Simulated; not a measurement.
# WHO (sextet): one geometry, many settings, part 2 of 2

Gaussian basis; the settings change from run to run.

## 4. BCCD(T) on ROHF/def2-SVP

in.yaml

```yaml
crystal:
  periodic: [false, false, false]
  atoms:
    - {symbol: W, position_ang: [0.000000, -0.016260, 0.151778]}
    - {symbol: O, position_ang: [0.000000, 0.098866, -1.815880]}
    - {symbol: H, position_ang: [0.000000, 1.396412, 1.141010]}
basis:
  gaussian: {orbitals: def2-SVP, point_charges: [{charge: -1.00, position_ang: [2.954, -0.495, 0.926]}]}
magnetization: {spin_polarized: false, initial_magnetization: 5}
correlation: {method: bccd_t, electrons: outside_noble_gas}
accuracy: high
```

Command:

```console
$ dft run in.yaml --threads 1 --pin off --events-out ev --progress --plain --max-ram 2393MiB
```

What it wrote:

```text
Functional definition: HF
  name "HF"
  cite "Fock, Z. Phys. 61, 126 (1930) doi:10.1007/BF01340294"
  parent pbe
  exchange = exact_x
  correlation = 0
1037 factors; integrals over basis functions are off by at most 3.6e-9 eV
mean field evaluation 1: about -3845.0012 eV, gradient 4.8e1 eV
mean field evaluation 2: about -3845.1700 eV, gradient 4.9e1 eV
mean field evaluation 4: about -3850.8293 eV, gradient 2.4e1 eV
mean field evaluation 8: about -3854.8693 eV, gradient 1.3e1 eV
mean field evaluation 16: about -3856.1094 eV, gradient 8.2e-2 eV
mean field evaluation 32: about -3856.2689 eV, gradient 7.4e-8 eV
mean field evaluation 64: about -3856.1093 eV, gradient 2.1e-2 eV
mean field evaluation 96: about -3856.2225 eV, gradient 3.1e-1 eV
mean field evaluation 128: about -3854.0678 eV, gradient 2.0e1 eV
mean field evaluation 160: about -3854.2746 eV, gradient 3.0e0 eV
mean field evaluation 192: about -3856.2282 eV, gradient 8.6e-1 eV
mean field evaluation 224: about -3856.0799 eV, gradient 1.3e0 eV
mean field evaluation 256: about -3855.1977 eV, gradient 4.9e-1 eV
mean field evaluation 288: about -3854.6149 eV, gradient 6.6e-3 eV
mean field evaluation 320: about -3854.4276 eV, gradient 3.8e0 eV
mean field evaluation 352: about -3855.0481 eV, gradient 3.9e-1 eV
mean field evaluation 384: about -3851.9642 eV, gradient 1.3e1 eV
mean field evaluation 416: about -3854.2298 eV, gradient 1.3e0 eV
mean field evaluation 448: about -3854.3797 eV, gradient 5.4e-3 eV
mean field evaluation 480: about -3854.2496 eV, gradient 3.1e-1 eV
mean field evaluation 512: about -3853.4004 eV, gradient 5.7e0 eV
mean field evaluation 544: about -3854.4577 eV, gradient 1.5e0 eV
mean field evaluation 576: about -3856.2675 eV, gradient 1.7e-1 eV
mean field evaluation 608: about -3856.1053 eV, gradient 1.6e-1 eV
mean field evaluation 640: about -3854.8905 eV, gradient 1.1e-1 eV
mean field evaluation 672: about -3854.5834 eV, gradient 2.8e0 eV
mean field evaluation 704: about -3855.0522 eV, gradient 4.6e-2 eV
mean field evaluation 736: about -3855.5266 eV, gradient 7.4e0 eV
mean field -3856.26892404 eV, -141.7152690855 hartree, gradient 7.4e-8 eV, S^2 8.750000; 18 other end points of the search recorded, 0 dependent functions left out
mean field evaluation 768: about -3853.5554 eV, gradient 1.6e1 eV
mean field evaluation 800: about -3856.5104 eV, gradient 2.1e0 eV
mean field evaluation 832: about -3856.3646 eV, gradient 1.7e0 eV
mean field evaluation 864: about -3856.5264 eV, gradient 3.3e-1 eV
mean field evaluation 896: about -3856.4947 eV, gradient 1.3e0 eV
determinant -3856.26892404 eV, -141.7152690855 hartree, with singles and doubles -3863.39564042 eV, -141.9771710820 hartree
determinant -3856.10888974 eV, -141.7093879336 hartree, with singles and doubles -3863.25451108 eV, -141.9719846742 hartree
determinant -3855.19625374 eV, -141.6758491790 hartree, with singles and doubles -3862.34271224 eV, -141.9384766847 hartree
determinant -3855.05485767 eV, -141.6706529692 hartree, with singles and doubles -3862.24271503 eV, -141.9348018552 hartree
determinant -3854.88557751 eV, -141.6644320383 hartree, with singles and doubles -3861.99633560 eV, -141.9257475783 hartree
determinant -3854.61486597 eV, -141.6544835724 hartree, with singles and doubles -3861.72238476 eV, -141.9156800705 hartree
determinant -3854.37971174 eV, -141.6458418140 hartree, with singles and doubles -3861.45498172 eV, -141.9058531899 hartree
determinant -3854.22153650 eV, -141.6400289812 hartree, with singles and doubles -3861.27799158 eV, -141.8993489224 hartree
determinant -3856.26892404 eV, -141.7152690855 hartree, with singles and doubles -3863.40175334 eV, -141.9773957274 hartree
determinant -3856.10888974 eV, -141.7093879336 hartree, with singles and doubles -3863.26360292 eV, -141.9723187931 hartree
5 core orbitals not correlated: weight in the atoms' cores, before any rotation towards them, 0.994 or more for the frozen orbitals, at most 0.005 for the correlated occupied ones
reference -3856.26892404 eV, -141.7152690855 hartree; 9, 4 occupied and 37, 42 virtual orbitals, 1037 factors
second order -6.32971448 eV of doubles, -0.09387845 eV of singles
cycle   1  -7.10039354 eV  change    3.2e-2 eV  update   1.6e-2
cycle   2  -7.10081180 eV  change   -4.2e-4 eV  update   4.4e-3
cycle   3  -7.10220914 eV  change   -1.4e-3 eV  update   2.1e-3
cycle   4  -7.10022195 eV  change    2.0e-3 eV  update   9.3e-4
cycle   5  -7.10063022 eV  change   -4.1e-4 eV  update   5.3e-4
cycle   6  -7.10058384 eV  change    4.6e-5 eV  update   2.7e-4
cycle   7  -7.10046408 eV  change    1.2e-4 eV  update   1.5e-4
cycle   8  -7.10041921 eV  change    4.5e-5 eV  update   1.1e-4
cycle   9  -7.10040994 eV  change    9.3e-6 eV  update   7.7e-5
cycle  10  -7.10040416 eV  change    5.8e-6 eV  update   6.0e-5
cycle  11  -7.10041042 eV  change   -6.3e-6 eV  update   4.9e-5
cycle  12  -7.10040915 eV  change    1.3e-6 eV  update   4.2e-5
cycle  13  -7.10040775 eV  change    1.4e-6 eV  update   3.5e-5
cycle  14  -7.10041545 eV  change   -7.7e-6 eV  update   3.0e-5
cycle  15  -7.10040808 eV  change    7.4e-6 eV  update   2.6e-5
cycle  16  -7.10041808 eV  change   -1.0e-5 eV  update   2.4e-5
cycle  17  -7.10041537 eV  change    2.7e-6 eV  update   2.2e-5
cycle  18  -7.10041548 eV  change   -1.0e-7 eV  update   2.1e-5
cycle  19  -7.10041495 eV  change    5.3e-7 eV  update   2.0e-5
cycle  20  -7.10041475 eV  change    2.0e-7 eV  update   2.0e-5
cycle  21  -7.10041420 eV  change    5.5e-7 eV  update   2.0e-5
cycle  22  -7.10041244 eV  change    1.8e-6 eV  update   1.7e-5
cycle  23  -7.10041275 eV  change   -3.1e-7 eV  update   1.4e-5
cycle  24  -7.10041358 eV  change   -8.4e-7 eV  update   1.0e-5
cycle  25  -7.10041402 eV  change   -4.4e-7 eV  update   7.5e-6
cycle  26  -7.10041360 eV  change    4.2e-7 eV  update   5.0e-6
cycle  27  -7.10041685 eV  change   -3.3e-6 eV  update   3.9e-6
cycle  28  -7.10041610 eV  change    7.5e-7 eV  update   3.2e-6
cycle  29  -7.10041696 eV  change   -8.5e-7 eV  update   2.5e-6
cycle  30  -7.10041666 eV  change    3.0e-7 eV  update   1.6e-6
cycle  31  -7.10041660 eV  change    6.2e-8 eV  update   1.1e-6
cycle  32  -7.10041648 eV  change    1.2e-7 eV  update   7.5e-7
cycle  33  -7.10041631 eV  change    1.6e-7 eV  update   4.9e-7
cycle  34  -7.10041615 eV  change    1.7e-7 eV  update   3.8e-7
cycle  35  -7.10041610 eV  change    4.2e-8 eV  update   3.0e-7
cycle  36  -7.10041611 eV  change   -5.6e-9 eV  update   2.7e-7
cycle  37  -7.10041604 eV  change    6.8e-8 eV  update   2.5e-7
cycle  38  -7.10041613 eV  change   -8.4e-8 eV  update   2.3e-7
cycle  39  -7.10041611 eV  change    1.2e-8 eV  update   2.2e-7
cycle  40  -7.10041614 eV  change   -2.1e-8 eV  update   2.0e-7
cycle  41  -7.10041613 eV  change    4.7e-9 eV  update   1.9e-7
cycle  42  -7.10041613 eV  change   -1.7e-9 eV  update   1.7e-7
cycle  43  -7.10041615 eV  change   -1.4e-8 eV  update   1.5e-7
cycle  44  -7.10041615 eV  change   -1.7e-9 eV  update   1.1e-7
cycle  45  -7.10041612 eV  change    2.3e-8 eV  update   8.5e-8
cycle  46  -7.10041610 eV  change    2.3e-8 eV  update   6.7e-8
cycle  47  -7.10041611 eV  change   -9.9e-9 eV  update   4.8e-8
cycle  48  -7.10041608 eV  change    3.3e-8 eV  update   3.5e-8
cycle  49  -7.10041609 eV  change   -1.5e-8 eV  update   2.5e-8
cycle  50  -7.10041609 eV  change   -1.3e-9 eV  update   1.7e-8
cycle  51  -7.10041610 eV  change   -6.2e-9 eV  update   1.1e-8
cycle  52  -7.10041610 eV  change   -1.6e-9 eV  update   6.9e-9
cycle  53  -7.10041610 eV  change  -4.1e-10 eV  update   4.3e-9
cycle  54  -7.10041610 eV  change  -2.7e-10 eV  update   3.1e-9
cycle  55  -7.10041610 eV  change  -5.4e-10 eV  update   2.6e-9
cycle  56  -7.10041610 eV  change  -1.6e-10 eV  update   2.3e-9
cycle  57  -7.10041610 eV  change   1.7e-10 eV  update   2.1e-9
cycle  58  -7.10041610 eV  change  -8.7e-10 eV  update   1.9e-9
cycle  59  -7.10041610 eV  change   7.4e-10 eV  update   1.7e-9
cycle  60  -7.10041610 eV  change  -3.4e-11 eV  update   1.3e-9
perturbative correction -0.21865109 eV, -0.0080352792 hartree
Total energy: -3863.58799123 eV, -141.9842398437 hartree
```

It took 44 s on 1 thread of Arm Neoverse V1, shared host; peak memory 0.29 GiB.

From the report: correlation -7.3191 eV; largest double amplitude 0.05.

## 5. CISD/def2-SVP

in.yaml

```yaml
crystal:
  periodic: [false, false, false]
  atoms:
    - {symbol: W, position_ang: [0.000000, -0.016260, 0.151778]}
    - {symbol: O, position_ang: [0.000000, 0.098866, -1.815880]}
    - {symbol: H, position_ang: [0.000000, 1.396412, 1.141010]}
basis:
  gaussian: {orbitals: def2-SVP}
magnetization: {spin_polarized: false, initial_magnetization: 5}
correlation: {active_space: {ras: {orbitals: [4, 5, 37], electrons: 13, max_holes: 2, max_particles: 2}, fixed_orbitals: true}}
accuracy: high
```

Launched as before.

What it wrote:

```text
Functional definition: HF
  name "HF"
  cite "Fock, Z. Phys. 61, 126 (1930) doi:10.1007/BF01340294"
  parent pbe
  exchange = exact_x
  correlation = 0
1037 factors; integrals over basis functions are off by at most 3.6e-9 eV
mean field evaluation 1: about -3845.8155 eV, gradient 4.2e1 eV
mean field evaluation 2: about -3845.9497 eV, gradient 4.3e1 eV
mean field evaluation 4: about -3851.4887 eV, gradient 1.4e1 eV
mean field evaluation 8: about -3854.8540 eV, gradient 2.1e0 eV
mean field evaluation 16: about -3855.0570 eV, gradient 6.4e-1 eV
mean field evaluation 32: about -3855.1020 eV, gradient 3.2e-1 eV
mean field evaluation 64: about -3855.0924 eV, gradient 1.8e-8 eV
mean field evaluation 96: about -3855.0923 eV, gradient 6.7e-2 eV
mean field evaluation 128: about -3853.5218 eV, gradient 2.5e0 eV
mean field evaluation 160: about -3855.0923 eV, gradient 5.8e-2 eV
mean field evaluation 192: about -3855.0923 eV, gradient 3.4e-2 eV
mean field evaluation 224: about -3855.0924 eV, gradient 3.5e-8 eV
mean field -3855.19555981 eV, -141.6758236775 hartree, gradient 1.8e-8 eV, S^2 8.750000; 10 other end points of the search recorded, 0 dependent functions left out
reference -3855.19555981 eV, -141.6758236775 hartree; 14, 9 occupied and 37, 42 virtual orbitals, 1037 factors
state -3861.89215904 eV, -141.9219191602 hartree
Total energy: -3861.89215904 eV, -141.9219191602 hartree
```

It took 50 s on 1 thread of Arm Neoverse V1, shared host.

From the report: 555,182 determinants.

## 6. The runs in one table

| level | correlated | functions | energy (eV) | time |
| --- | --- | --- | --- | --- |
| CCSD/def2-mTZVP (on B3LYP orbitals) | outside noble gas | 63 | -3864.0611 | 33 s |
| CCSD(T) on ROHF/def2-SVP | outside noble gas | 51 | -3862.6220 | 18 s |
| BCCD(T) on ROHF/def2-SVP (beside a point charge) | outside noble gas | 51 | -3863.5880 | 44 s |
| CISD/def2-SVP | outside noble gas | 51 | -3861.8922 | 50 s |

## 7. What came out

This closing draws on all 2 parts.

```
quantity                           value
    runs                               4
quickest  CCSD(T) on ROHF/def2-SVP, 18 s
 slowest             CISD/def2-SVP, 50 s
```

Total energies in different bases, with other cores or another treatment of relativity can't be set against each other. CISD/def2-SVP took 3 times as long as CCSD(T) on ROHF/def2-SVP; the jobs differ in more than the method.
